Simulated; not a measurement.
# Te4Pt3: further runs on the relaxed cell

This session takes Te4Pt3 and sets out to relax it again with other functionals.

Method: DFT PBE+D3(BJ), scalar-relativistic, plane waves, PAW.

### 1 The system as given

Symmetry: R-3m, No. 166, trigonal system. Conventional cell: a = 4.005 Å, b = 4.005 Å, c = 34.864 Å, α = 90.00°, β = 90.00°, γ = 120.00°. Te (site symmetry 3m) is surrounded by 3 Pt at 2.62 Å. Around Te (site symmetry 3m) lie 3 Pt at 2.69 Å. Pt (site symmetry -3m) is surrounded by 6 Te at 2.69 Å. Pt (site symmetry 3m) is surrounded by 3 Te at 2.62 Å and 3 Pt at 2.73 Å.

As a file:

```
Te Pt
1.0
     2.00256    1.15618   11.62122
    -2.00256    1.15618   11.62122
     0.00000   -2.31235   11.62122
Te Pt
4 3
Direct
  0.44415 0.44415 0.44415
  0.55585 0.55585 0.55585
  0.29374 0.29374 0.29374
  0.70626 0.70626 0.70626
  0.00000 0.00000 0.00000
  0.14588 0.14588 0.14588
  0.85412 0.85412 0.85412
```

This cell was relaxed beforehand with the same method: volume 23.06 Å³/atom, gap on the mesh none (metal).

### 2 Relaxing with PBEsol

Contents of input.yaml:

```yaml
crystal:
  lattice:
    - [2.0025579411, 1.1561773664, 11.621216027]
    - [-2.0025579411, 1.1561773664, 11.621216027]
    - [0.0, -2.3123547327, 11.621216027]
  atoms:
    - { symbol: Te, position: [0.4441542687, 0.4441542687, 0.4441542687] }
    - { symbol: Te, position: [0.5558457313, 0.5558457313, 0.5558457313] }
    - { symbol: Te, position: [0.2937443873, 0.2937443873, 0.2937443873] }
    - { symbol: Te, position: [0.7062556127, 0.7062556127, 0.7062556127] }
    - { symbol: Pt, position: [0.0, 0.0, 0.0] }
    - { symbol: Pt, position: [0.1458840943, 0.1458840943, 0.1458840943] }
    - { symbol: Pt, position: [0.8541159057, 0.8541159057, 0.8541159057] }
basis:
  ecutwfc: 420
kpoints:
  mp_grid: { grid: [12, 12, 12] }
hamiltonian:
  xc: pbesol
scf:
  occupations: { method: gaussian, width: 0.1 }
output:
  forces: true
  stress: true
  eigenvalues: true
relax:
  adjacent_minimum: "off"
  f_tol: 0.005
  max_steps: 50
  cell: { stress_tol: 0.05 }
```

Launch:

```sh
> dft run input.yaml --threads 2 --pin off --max-ram 5120MiB --backend cpu --events-out ev --progress --plain --runs-dir out
```

Log:

```text
Warning: RAYON_NUM_THREADS=2 ignored (pool sized by the plan → 2); use --threads N
basis.fft_grid_basis auto: the FFT boxes are laid along the combinations [[1, 0, -1], [0, 1, -1], [0, 0, 1]] of the cell's own vectors, 4.005, 4.005 and 11.849 Å long. The dense box has 27×27×80 points. Along the cell's own vectors, as sized, it would have 80×80×80, 8.78 times as many. Of the 12 symmetry operations that the crystal satisfies within crystal.symmetry.tolerance (time reversal apart; of a slab, those that keep its plane) the dense box along the cell's own vectors carries 12, and the one as laid loses 8 of those. basis.fft_grid_basis: typed keeps the cell's own vectors: state it where this run's energies or levels are differenced outside the engine with another run's, or held beside a run that keeps those vectors.
Engine: dft, x86_64-unknown-linux-gnu
Pseudopotentials: kind: paw
Pseudopotential: Te, paw, valence charge 16, recommended cutoff 420 eV (normal), Te.paw
Pseudopotential: Pt, paw, valence charge 18, recommended cutoff 420 eV (normal), Pt.paw
Functional definition: PBEsol
  exchange = pbesol_x
  correlation = pbesol_c
Crystal: 7 atoms, lattice volume = 161.440 Å³
Basis set: ecut = 420 eV, 3159 PW (Γ), FFT grids on a1−a3, a2−a3, a3, exchange–correlation on 54×54×160 points (8 copies of the dense FFT grid, shifted against one another)
Bands: 71, of which v1, the nominal top of the filled ones, is band 59 counted from 1 (58 counted from 0)
Symmetry: 12 space group operations
Space group: R-3m (ITA 166), of the structure as read, at distance tolerance 5.4e-5 Å
k-points: 189 of 1728
Non-local potential: Te, projectors of the file, l = 0: 2, l = 1: 2, l = 2: 2, l = 3: 2
Non-local potential: Pt, projectors of the file, l = 0: 3, l = 1: 2, l = 2: 2, l = 3: 1
PAW form: soft (Blöchl's): semilocal exchange-correlation on the pseudo side does not see the compensation charge
PAW frozen core: Te, regenerated for the run's functional, and the local potential with it (the file was generated under x = pbe(κ = 0.804, μ = 0.2195149727645171), c = pbe(β = 0.06672455060314922))
PAW frozen core: Pt, regenerated for the run's functional, and the local potential with it (the file was generated under x = pbe(κ = 0.804, μ = 0.2195149727645171), c = pbe(β = 0.06672455060314922))
PAW one-centre angular grid: Te, 590 points (default); XC on 64 Gauss nodes
PAW one-centre angular grid: Pt, 590 points (default); XC on 64 Gauss nodes
Initial density: superposition of atomic densities (neutral atoms: chi_scale 0, normalization atom), corrected by the library's trained network
Initial wavefunctions: pseudopotential atomic-orbital guess
Functional: x = pbesol(κ = 0.804, μ = 0.12345679012345678), c = pbesol(β = 0.046)
SCF iter   1: F=—  HF=-64760.189519 eV  |F-HF|=—  |Δ(HF+E_count)|=         —  Δρ=4.80e-3  dr2=8.45e-2  ethr=1.77e-3  ⟨swp⟩=6.2  Hψ=50131  notcnv=0  defer=131
preconditioner: auto → LDOS  [metal: Δε(μ)=0.005 eV  Ē_g=8.799 eV  σ=0.100 eV  W_gap=0.03  n_scr=50 (ndim 8)  ℏωp=21.5 eV  f_vac=0.012  D(μ)=2.06/eV (n_scr^D=4)  β→1.0]
SCF iter   2: F=—  HF=-64760.189609 eV  |F-HF|=—  |Δ(HF+E_count)|=   8.98e-5  Δρ=4.41e-3  dr2=4.69e-2  ethr=7.16e-5  ⟨swp⟩=2.0  Hψ=25651  notcnv=0  defer=1051
preconditioner: auto → Kerker (q_TF=auto, 2.589 Å⁻¹)  [metal: Δε(μ)=0.007 eV  Ē_g=8.817 eV  σ=0.100 eV  W_gap=0.04  n_scr=50 (ndim 8)  ℏωp=21.5 eV  f_vac=0.009  D(μ)=2.06/eV (n_scr^D=4)  β→0.5]
SCF iter   3: F=—  HF=-64760.175961 eV  |F-HF|=—  |Δ(HF+E_count)|=   1.36e-2  Δρ=8.82e-4  dr2=2.38e-3  ethr=3.97e-5  ⟨swp⟩=2.1  Hψ=20598  notcnv=0  defer=1051
SCF iter   4: F=—  HF=-64760.175880 eV  |F-HF|=—  |Δ(HF+E_count)|=   8.11e-5  Δρ=2.69e-4  dr2=4.92e-4  ethr=2.02e-6  ⟨swp⟩=1.1  Hψ=12383  notcnv=0  defer=1051
SCF iter   5: F=—  HF=-64760.175844 eV  |F-HF|=—  |Δ(HF+E_count)|=   3.59e-5  Δρ=1.13e-4  dr2=7.19e-5  ethr=4.17e-7  ⟨swp⟩=2.5  Hψ=15794  notcnv=0  defer=1051
SCF iter   6: F=—  HF=-64760.175852 eV  |F-HF|=—  |Δ(HF+E_count)|=   7.77e-6  Δρ=4.42e-5  dr2=8.06e-6  ethr=6.09e-8  ⟨swp⟩=2.0  Hψ=16739  notcnv=0  defer=969
SCF iter   7: F=—  HF=-64760.175851 eV  |F-HF|=—  |Δ(HF+E_count)|=   3.63e-7  Δρ=1.71e-5  dr2=7.16e-7  ethr=6.83e-9  ⟨swp⟩=2.7  Hψ=19088  notcnv=0  defer=969
SCF iter   8: F=—  HF=-64760.175851 eV  |F-HF|=—  |Δ(HF+E_count)|=   4.56e-8  Δρ=7.21e-6  dr2=1.36e-7  ethr=6.07e-10  ⟨swp⟩=2.1  Hψ=19040  notcnv=0  defer=964
SCF iter   9: F=-64760.175851 eV  HF=-64760.175851 eV  |F-HF|=3.15e-9  |Δ(HF+E_count)|=   8.64e-9  Δρ=2.48e-6  dr2=1.66e-8  ethr=8.47e-11  ⟨swp⟩=10.2  Hψ=56470  notcnv=0
SCF 1 converged in 9 iterations: F = -64760.175851 eV  dr2 = 1.66e-8
relax step   1: F+E_penalty+E_count = -64760.17585129 eV  Δ(F+E_penalty+E_count) = +0.000e0 eV  max|allowed force component| = 2.558e-1 eV/Å  Δτ_max = 0.0000 Å  P = -0.989 GPa  Ω = 161.440 Å³  (9 SCF iters, dr2 threshold 1.00e-7 eV, accepted)
Crystal: 7 atoms, lattice volume = 166.525 Å³
Basis set: ecut = 420 eV, 3261 PW (Γ), FFT grids on a1−a3, a2−a3, a3, exchange–correlation on 54×54×160 points (8 copies of the dense FFT grid, shifted against one another)
Initial density: handed on by an earlier stage of this run
Initial wavefunctions: those handed on with the density
iter 1 solved again at ethr=9.73e-5 eV; its pass at ethr=3.10e-3 eV (dr2=1.15e-1 eV) is discarded
SCF iter   1: F=—  HF=-64759.961463 eV  |F-HF|=—  |Δ(HF+E_count)|=         —  Δρ=1.17e-2  dr2=1.16e-1  ethr=9.73e-5  ⟨swp⟩=2.2  Hψ=65550  notcnv=0
preconditioner: auto → LDOS  [metal: Δε(μ)=0.011 eV  Ē_g=8.974 eV  σ=0.100 eV  W_gap=0.06  n_scr=50 (ndim 8)  ℏωp=21.1 eV  f_vac=0.028  D(μ)=2.22/eV (n_scr^D=4)  β→1.0]
SCF iter   2: F=—  HF=-64759.956755 eV  |F-HF|=—  |Δ(HF+E_count)|=   4.71e-3  Δρ=4.45e-3  dr2=5.40e-2  ethr=9.73e-5  ⟨swp⟩=2.1  Hψ=25633  notcnv=0
SCF iter   3: F=—  HF=-64759.940092 eV  |F-HF|=—  |Δ(HF+E_count)|=   1.67e-2  Δρ=1.54e-3  dr2=5.64e-3  ethr=4.58e-5  ⟨swp⟩=2.0  Hψ=24934  notcnv=0  defer=1
SCF iter   4: F=—  HF=-64759.938439 eV  |F-HF|=—  |Δ(HF+E_count)|=   1.65e-3  Δρ=2.91e-4  dr2=1.38e-4  ethr=4.78e-6  ⟨swp⟩=2.0  Hψ=22680  notcnv=0  defer=2
SCF iter   5: F=—  HF=-64759.938411 eV  |F-HF|=—  |Δ(HF+E_count)|=   2.82e-5  Δρ=5.91e-5  dr2=4.88e-6  ethr=1.17e-7  ⟨swp⟩=2.0  Hψ=23069  notcnv=0  defer=2
SCF iter   6: F=-64759.938411 eV  HF=-64759.938412 eV  |F-HF|=1.60e-7  |Δ(HF+E_count)|=   7.62e-7  Δρ=1.68e-5  dr2=4.98e-7  ethr=5.93e-10  ⟨swp⟩=8.3  Hψ=60614  notcnv=0
SCF 2 converged in 6 iterations: F = -64759.938411 eV  dr2 = 4.98e-7
relax step   2: F+E_penalty+E_count = -64759.93841137 eV  Δ(F+E_penalty+E_count) = +2.374e-1 eV  max|allowed force component| = 9.840e-1 eV/Å  Δτ_max = 0.1942 Å  P = +3.330 GPa  Ω = 166.525 Å³  energy of the carried Pulay correction = -1.370e-3 eV  (6 SCF iters, dr2 threshold 7.00e-7 eV, rejected (line search))
Crystal: 7 atoms, lattice volume = 162.725 Å³
Basis set: ecut = 420 eV, 3189 PW (Γ), FFT grids on a1−a3, a2−a3, a3, exchange–correlation on 54×54×160 points (8 copies of the dense FFT grid, shifted against one another)
iter 1 solved again at ethr=7.47e-5 eV; its pass at ethr=3.10e-3 eV (dr2=8.82e-2 eV) is discarded
SCF iter   1: F=—  HF=-64760.207666 eV  |F-HF|=—  |Δ(HF+E_count)|=         —  Δρ=9.69e-3  dr2=8.81e-2  ethr=7.47e-5  ⟨swp⟩=1.9  Hψ=67871  notcnv=0
preconditioner: auto → LDOS  [metal: Δε(μ)=0.015 eV  Ē_g=8.815 eV  σ=0.100 eV  W_gap=0.08  n_scr=50 (ndim 8)  ℏωp=21.4 eV  f_vac=0.010  D(μ)=2.05/eV (n_scr^D=4)  β→1.0]
SCF iter   2: F=—  HF=-64760.206491 eV  |F-HF|=—  |Δ(HF+E_count)|=   1.17e-3  Δρ=4.38e-3  dr2=4.76e-2  ethr=7.46e-5  ⟨swp⟩=2.0  Hψ=25663  notcnv=0
SCF iter   3: F=—  HF=-64760.192940 eV  |F-HF|=—  |Δ(HF+E_count)|=   1.36e-2  Δρ=1.35e-3  dr2=4.08e-3  ethr=4.03e-5  ⟨swp⟩=2.0  Hψ=24157  notcnv=0
SCF iter   4: F=—  HF=-64760.191767 eV  |F-HF|=—  |Δ(HF+E_count)|=   1.17e-3  Δρ=2.26e-4  dr2=6.61e-5  ethr=3.46e-6  ⟨swp⟩=2.0  Hψ=22372  notcnv=0  defer=2
SCF iter   5: F=—  HF=-64760.191739 eV  |F-HF|=—  |Δ(HF+E_count)|=   2.77e-5  Δρ=5.36e-5  dr2=4.29e-6  ethr=5.60e-8  ⟨swp⟩=2.0  Hψ=22870  notcnv=0  defer=2
SCF iter   6: F=—  HF=-64760.191740 eV  |F-HF|=—  |Δ(HF+E_count)|=   3.31e-7  Δρ=1.08e-5  dr2=1.57e-7  ethr=3.64e-9  ⟨swp⟩=2.0  Hψ=21759  notcnv=0  defer=2
SCF iter   7: F=—  HF=-64760.191740 eV  |F-HF|=—  |Δ(HF+E_count)|=   4.44e-8  Δρ=4.56e-6  dr2=4.44e-8  ethr=1.33e-10  ⟨swp⟩=2.0  Hψ=23468  notcnv=0  defer=2
SCF iter   8: F=—  HF=-64760.191740 eV  |F-HF|=—  |Δ(HF+E_count)|=   1.59e-9  Δρ=1.00e-6  dr2=9.93e-10  ethr=3.76e-11  ⟨swp⟩=2.0  Hψ=16260  notcnv=0  defer=2
SCF iter   9: F=—  HF=-64760.191740 eV  |F-HF|=—  |Δ(HF+E_count)|=  5.68e-10  Δρ=2.53e-7  dr2=7.29e-11  ethr=1.00e-12  ⟨swp⟩=2.0  Hψ=20927  notcnv=0  defer=2
SCF iter  10: F=-64760.191740 eV  HF=-64760.191740 eV  |F-HF|=2.18e-11  |Δ(HF+E_count)|=  2.18e-11  Δρ=7.82e-8  dr2=1.03e-11  ethr=1.00e-12  ⟨swp⟩=7.6  Hψ=52537  notcnv=0
SCF 3 converged in 10 iterations: F = -64760.191740 eV  dr2 = 1.03e-11
relax step   3: F+E_penalty+E_count = -64760.19173984 eV  Δ(F+E_penalty+E_count) = -1.589e-2 eV  max|allowed force component| = 1.528e-2 eV/Å  Δτ_max = 0.0398 Å  P = -0.361 GPa  Ω = 162.725 Å³  energy of the carried Pulay correction = -3.501e-4 eV  (10 SCF iters, accepted)
[... 10 lines left out ...]
relax step   4: F+E_penalty+E_count = -64760.19162121 eV  Δ(F+E_penalty+E_count) = +1.186e-4 eV  max|allowed force component| = 4.442e-2 eV/Å  Δτ_max = 0.0046 Å  P = +0.451 GPa  Ω = 161.686 Å³  energy of the carried Pulay correction = -6.718e-5 eV  (5 SCF iters, dr2 threshold 5.17e-7 eV, rejected (line search))
[... 12 lines left out ...]
relax step   5: F+E_penalty+E_count = -64760.19269711 eV  Δ(F+E_penalty+E_count) = -9.573e-4 eV  max|allowed force component| = 1.144e-2 eV/Å  Δτ_max = 0.0030 Å  P = -0.007 GPa  Ω = 162.175 Å³  energy of the carried Pulay correction = -2.004e-4 eV  (7 SCF iters, accepted)
[... 9 lines left out ...]
relax step   6: F+E_penalty+E_count = -64760.19271019 eV  Δ(F+E_penalty+E_count) = -1.308e-5 eV  max|allowed force component| = 2.104e-3 eV/Å  Δτ_max = 0.0009 Å  P = -0.005 GPa  Ω = 162.166 Å³  energy of the carried Pulay correction = -1.982e-4 eV  (5 SCF iters, dr2 threshold 8.18e-9 eV, accepted)
Initial wavefunctions: pseudopotential atomic-orbital guess (no wavefunctions were taken with the density)
iter 1 solved again at ethr=1.20e-7 eV; its pass at ethr=3.10e-3 eV (dr2=1.41e-4 eV) is discarded
SCF iter   1: F=—  HF=-64760.192857 eV  |F-HF|=—  |Δ(HF+E_count)|=         —  Δρ=8.38e-5  dr2=2.70e-7  ethr=1.20e-7  ⟨swp⟩=4.0  Hψ=85047  notcnv=0
SCF iter   2: F=—  HF=-64760.192880 eV  |F-HF|=—  |Δ(HF+E_count)|=   2.29e-5  Δρ=2.84e-6  dr2=6.25e-9  ethr=2.29e-10  ⟨swp⟩=2.2  Hψ=24545  notcnv=0
SCF iter   3: F=—  HF=-64760.192880 eV  |F-HF|=—  |Δ(HF+E_count)|=   2.15e-9  Δρ=1.23e-6  dr2=2.42e-9  ethr=5.30e-12  ⟨swp⟩=2.0  Hψ=24551  notcnv=0
SCF iter   4: F=—  HF=-64760.192880 eV  |F-HF|=—  |Δ(HF+E_count)|=  8.59e-10  Δρ=3.80e-7  dr2=1.72e-10  ethr=2.05e-12  ⟨swp⟩=2.0  Hψ=23962  notcnv=0
SCF iter   5: F=-64760.192880 eV  HF=-64760.192880 eV  |F-HF|=7.28e-12  |Δ(HF+E_count)|=  7.28e-11  Δρ=7.14e-8  dr2=4.23e-12  ethr=1.00e-12  ⟨swp⟩=7.0  Hψ=51077  notcnv=0
SCF 7 converged in 5 iterations: F = -64760.192880 eV  dr2 = 4.23e-12
relax step   7: F+E_penalty+E_count = -64760.19287970 eV  Δ(F+E_penalty+E_count) = -1.695e-4 eV  max|allowed force component| = 2.085e-3 eV/Å  Δτ_max = 0.0000 Å  P = -0.005 GPa  Ω = 162.166 Å³  stress off target by 1.29e-2 GPa  SCF on the basis re-selected at this cell (its energy is not comparable with the rows above)  (5 SCF iters)
basis re-selected at this cell: Δ(F+E_penalty+E_count) = -1.695e-4 eV, ΔP = -0.000 GPa vs the last step (what re-selecting the basis moved, of the pressure what is left beyond the Pulay correction that the steps carried, after the strain that the cell walked since its last selection, with what the two solves' SCF thresholds leave and, on support functions, any second-order correction that the steps lacked; it is no measure of the basis error at this ecutwfc). This SCF's stress stands 1.29e-2 GPa from its target on what of the cell is left free (relax.cell.stress_tol is 5.00e-2 GPa) and its largest allowed force component is 2.09e-3 eV/Å (relax.f_tol is 5.00e-3 eV/Å): within both
SCF converged after 5 iterations
Free energy (F): -64760.192880 eV
Harris-Foulkes:  -64760.192880 eV  (|F-HF|=7.28e-12)
Internal energy: -64760.182762 eV  (E = F + TS)
E sigma→0 (E₀):  -64760.187821 eV
Entropy (-TS):   -0.010118 eV (-1.445 meV/atom)
Fermi energy:    14.206653 eV
--- Per-component energies (eV) ---
  E_band       = -1617.841454
  E_kinetic    = 2644.492965
  E_local      = -11539.846824  (includes V_loc(G=0)·N_el)
  E_nonlocal   = -623.532204
  E_hartree    = 5814.031282
  E_xc         = -1278.140420
  E_vxc        = -1328.822985  (∫ρ·V_xc dr)
  E_paw        = -46290.160215  (= ΣΔE_a)
  E_vpaw       = -2398.194915  (= ΣTr[D̂ρ^β])
  E_aug_tail   = -0.000131  (compensation charges beyond the density's cutoff)
  E_ewald      = -13489.387420
  E_core_change = 2.360204  (= ΣΔE_core)
  E_smearing   = -0.010118  (= −TS)
  E_closure    = -0.000000  (closes the sum)
  Σ components = -64760.192880   (vs F -64760.192880, Δ=0.00e0)
--- Forces (eV/Å), atoms counted from 1 ---
  atom   1  Te    -0.00000000     0.00000000     0.00156618
  atom   2  Te     0.00000000    -0.00000000    -0.00156618
  atom   3  Te    -0.00000000     0.00000000     0.00082841
  atom   4  Te     0.00000000    -0.00000000    -0.00082841
  atom   5  Pt     0.00000000     0.00000000     0.00000000
  atom   6  Pt     0.00000000    -0.00000000    -0.00208509
  atom   7  Pt    -0.00000000     0.00000000     0.00208509
  max |Σ_I F_I| component: 4.92e-18 eV/Å
--- Stress (GPa, compression-positive) ---
       -0.001399      -0.000000       0.000000
       -0.000000      -0.001399      -0.000000
        0.000000      -0.000000      -0.012862
  P = ⅓ Tr σ = -0.0052 GPa (-0.052 kbar)
--- Band table (eV; the first three rows and the last of 189) ---
  k-point 0: bands = ["-84.8406", "-84.2453", "-84.2228", "-39.0595", "-39.0595", "-38.9817", "-38.5629", "-38.5629", "-38.4242", "-38.4242", "-38.3727", "-38.2754", "-23.0962", "-23.0962", "-23.0951", "-23.0951", "-23.0825", "-23.0825", "-23.0807", "-23.0807", "-23.0783", "-23.0783", "-23.0767", "-23.0766", "-23.0704", "-23.0704", "-23.0700", "-23.0700", "-23.0684", "-23.0683", "-23.0683", "-23.0652", "0.4591", "1.4161", "1.5208", "3.1737", "7.3891", "8.6551", "8.6551", "8.7161", "8.7161", "9.2983", "9.2983", "9.3108", "9.6279", "10.5473", "10.5473", "11.1444", "11.1444", "12.1806", "12.2995", "12.2995", "12.4131", "12.5194", "13.6223", "13.6223", "14.8451", "14.8451", "15.4643", "16.2438", "16.2438", "16.4613", "16.4613", "16.4919", "17.5767", "19.0231", "19.1290", "19.8356", "20.0986", "20.0986", "20.6242"]
  k-point 1: bands = ["-84.8406", "-84.2449", "-84.2231", "-39.0598", "-39.0596", "-38.9816", "-38.5641", "-38.5628", "-38.4323", "-38.4232", "-38.3649", "-38.2755", "-23.0961", "-23.0961", "-23.0952", "-23.0949", "-23.0825", "-23.0825", "-23.0809", "-23.0805", "-23.0789", "-23.0781", "-23.0765", "-23.0759", "-23.0706", "-23.0704", "-23.0703", "-23.0700", "-23.0685", "-23.0680", "-23.0679", "-23.0650", "0.5354", "1.4686", "1.5817", "3.1650", "7.4680", "8.5733", "8.6842", "8.7170", "8.7325", "9.1720", "9.3954", "9.4311", "9.6357", "10.4729", "10.5048", "11.0197", "11.0449", "11.9559", "12.2149", "12.3015", "12.5636", "12.5763", "13.5216", "13.5293", "14.2222", "14.8845", "15.2224", "15.7309", "15.8949", "16.4208", "16.7784", "16.7815", "18.0649", "19.0226", "19.3828", "19.4843", "20.0178", "20.3187", "20.8851"]
  k-point 2: bands = ["-84.8406", "-84.2439", "-84.2241", "-39.0605", "-39.0598", "-38.9816", "-38.5671", "-38.5624", "-38.4489", "-38.4205", "-38.3494", "-38.2759", "-23.0958", "-23.0956", "-23.0954", "-23.0946", "-23.0827", "-23.0823", "-23.0815", "-23.0799", "-23.0794", "-23.0774", "-23.0763", "-23.0746", "-23.0713", "-23.0708", "-23.0704", "-23.0699", "-23.0686", "-23.0674", "-23.0674", "-23.0644", "0.7575", "1.6212", "1.7521", "3.1389", "7.6731", "8.3916", "8.6432", "8.7449", "8.8149", "9.0420", "9.5126", "9.6620", "9.7640", "10.1753", "10.4123", "10.8099", "10.8623", "11.4171", "12.0705", "12.2431", "12.4852", "12.7487", "13.2771", "13.3023", "13.4988", "14.3644", "14.7491", "15.3732", "15.5267", "16.0876", "16.7682", "17.1704", "18.1296", "19.1143", "19.5746", "20.0169", "20.1302", "20.2759", "20.8600"]
  k-point 188: bands = ["-84.8406", "-84.2453", "-84.2228", "-39.0595", "-39.0595", "-38.9817", "-38.5629", "-38.5629", "-38.4242", "-38.4242", "-38.3727", "-38.2754", "-23.0963", "-23.0963", "-23.0950", "-23.0950", "-23.0825", "-23.0825", "-23.0806", "-23.0806", "-23.0784", "-23.0784", "-23.0768", "-23.0766", "-23.0705", "-23.0705", "-23.0699", "-23.0699", "-23.0684", "-23.0682", "-23.0682", "-23.0653", "0.5432", "0.9843", "2.0821", "2.8945", "8.1228", "8.2650", "8.6712", "8.6712", "8.6972", "8.6972", "9.3024", "9.3024", "9.8720", "10.5457", "10.5457", "11.1474", "11.1474", "11.8804", "12.2916", "12.2916", "12.4719", "13.5531", "13.6016", "13.6016", "14.3192", "15.0606", "15.0606", "15.6848", "15.6848", "16.8966", "16.8966", "17.2004", "17.5686", "18.3956", "19.8297", "19.8773", "19.8896", "19.8896", "20.7213"]
--- Relaxed structure (6 steps of the walk, 4 accepted, 1 SCFs on fresh bases) ---
  F+E_penalty+E_count = -64760.19287970 eV   max|allowed force component| = 2.085e-3 eV/Å   (the final SCF, on the basis selected at the relaxed cell)
  cell:  # Å, volume = 162.1664 Å³
    - [1.9977098369592192, 1.1533783121479895, 11.730203145973054]
    - [-1.9977098369592192, 1.1533783121479895, 11.730203145973054]
    - [-6.809640176277291e-34, -2.306756624245515, 11.730203145978017]
  atoms:
    - { symbol: Te, position: [0.4452060280642412, 0.4452060280642412, 0.44520602806424125] }
    - { symbol: Te, position: [0.5547939719357589, 0.5547939719357589, 0.554793971935759] }
    - { symbol: Te, position: [0.294476221563165, 0.294476221563165, 0.29447622156316494] }
    - { symbol: Te, position: [0.7055237784368349, 0.7055237784368349, 0.7055237784368349] }
    - { symbol: Pt, position: [-3.3763930399046995e-20, -3.376393039904698e-20, -3.376393039958217e-20] }
    - { symbol: Pt, position: [0.14631890638952247, 0.14631890638952247, 0.14631890638952247] }
    - { symbol: Pt, position: [0.8536810936104774, 0.8536810936104774, 0.8536810936104775] }
```

Wall time 7.2 min (2 threads of Intel Xeon at 2.70GHz, shared host); peak memory 1.6 GiB.

Step by step:

```csv
step,E - E(step 1) (eV/cell),largest force component (eV/Å),pressure (GPa),volume (Å³)
1,0.0000,0.2558,-0.99,161.44
2,0.2374,0.9840,3.33,166.52
3,-0.0159,0.0153,-0.36,162.73
4,-0.0158,0.0444,0.45,161.69
5,-0.0168,0.0114,-0.01,162.17
6,-0.0169,0.0021,0.00,162.17
7,-0.0170,0.0021,-0.01,162.17
```

Step 1 is the start. Step 7 repeats the geometry before it on a plane-wave basis chosen anew for that cell, so its energy need not be comparable with the rows above. Steps 2, 4 were tried and not accepted.

Lengths and angles in the start's conventional setting:

|  | before | after | change |
| --- | --- | --- | --- |
| a (Å) | 4.005 | 3.995 | -0.2 % |
| b (Å) | 4.005 | 3.995 | -0.2 % |
| c (Å) | 34.864 | 35.191 | +0.9 % |
| volume (Å³/atom) | 23.06 | 23.17 | +0.4 % |
| shortest distance (Å) | 2.616 | 2.606 | -0.4 % |
| space group (0.01 Å) | R-3m | R-3m | same |

The run keeps the 12 symmetry operations of the start, so it could not have lowered the symmetry.

(Part 1 of 4 ends here.)
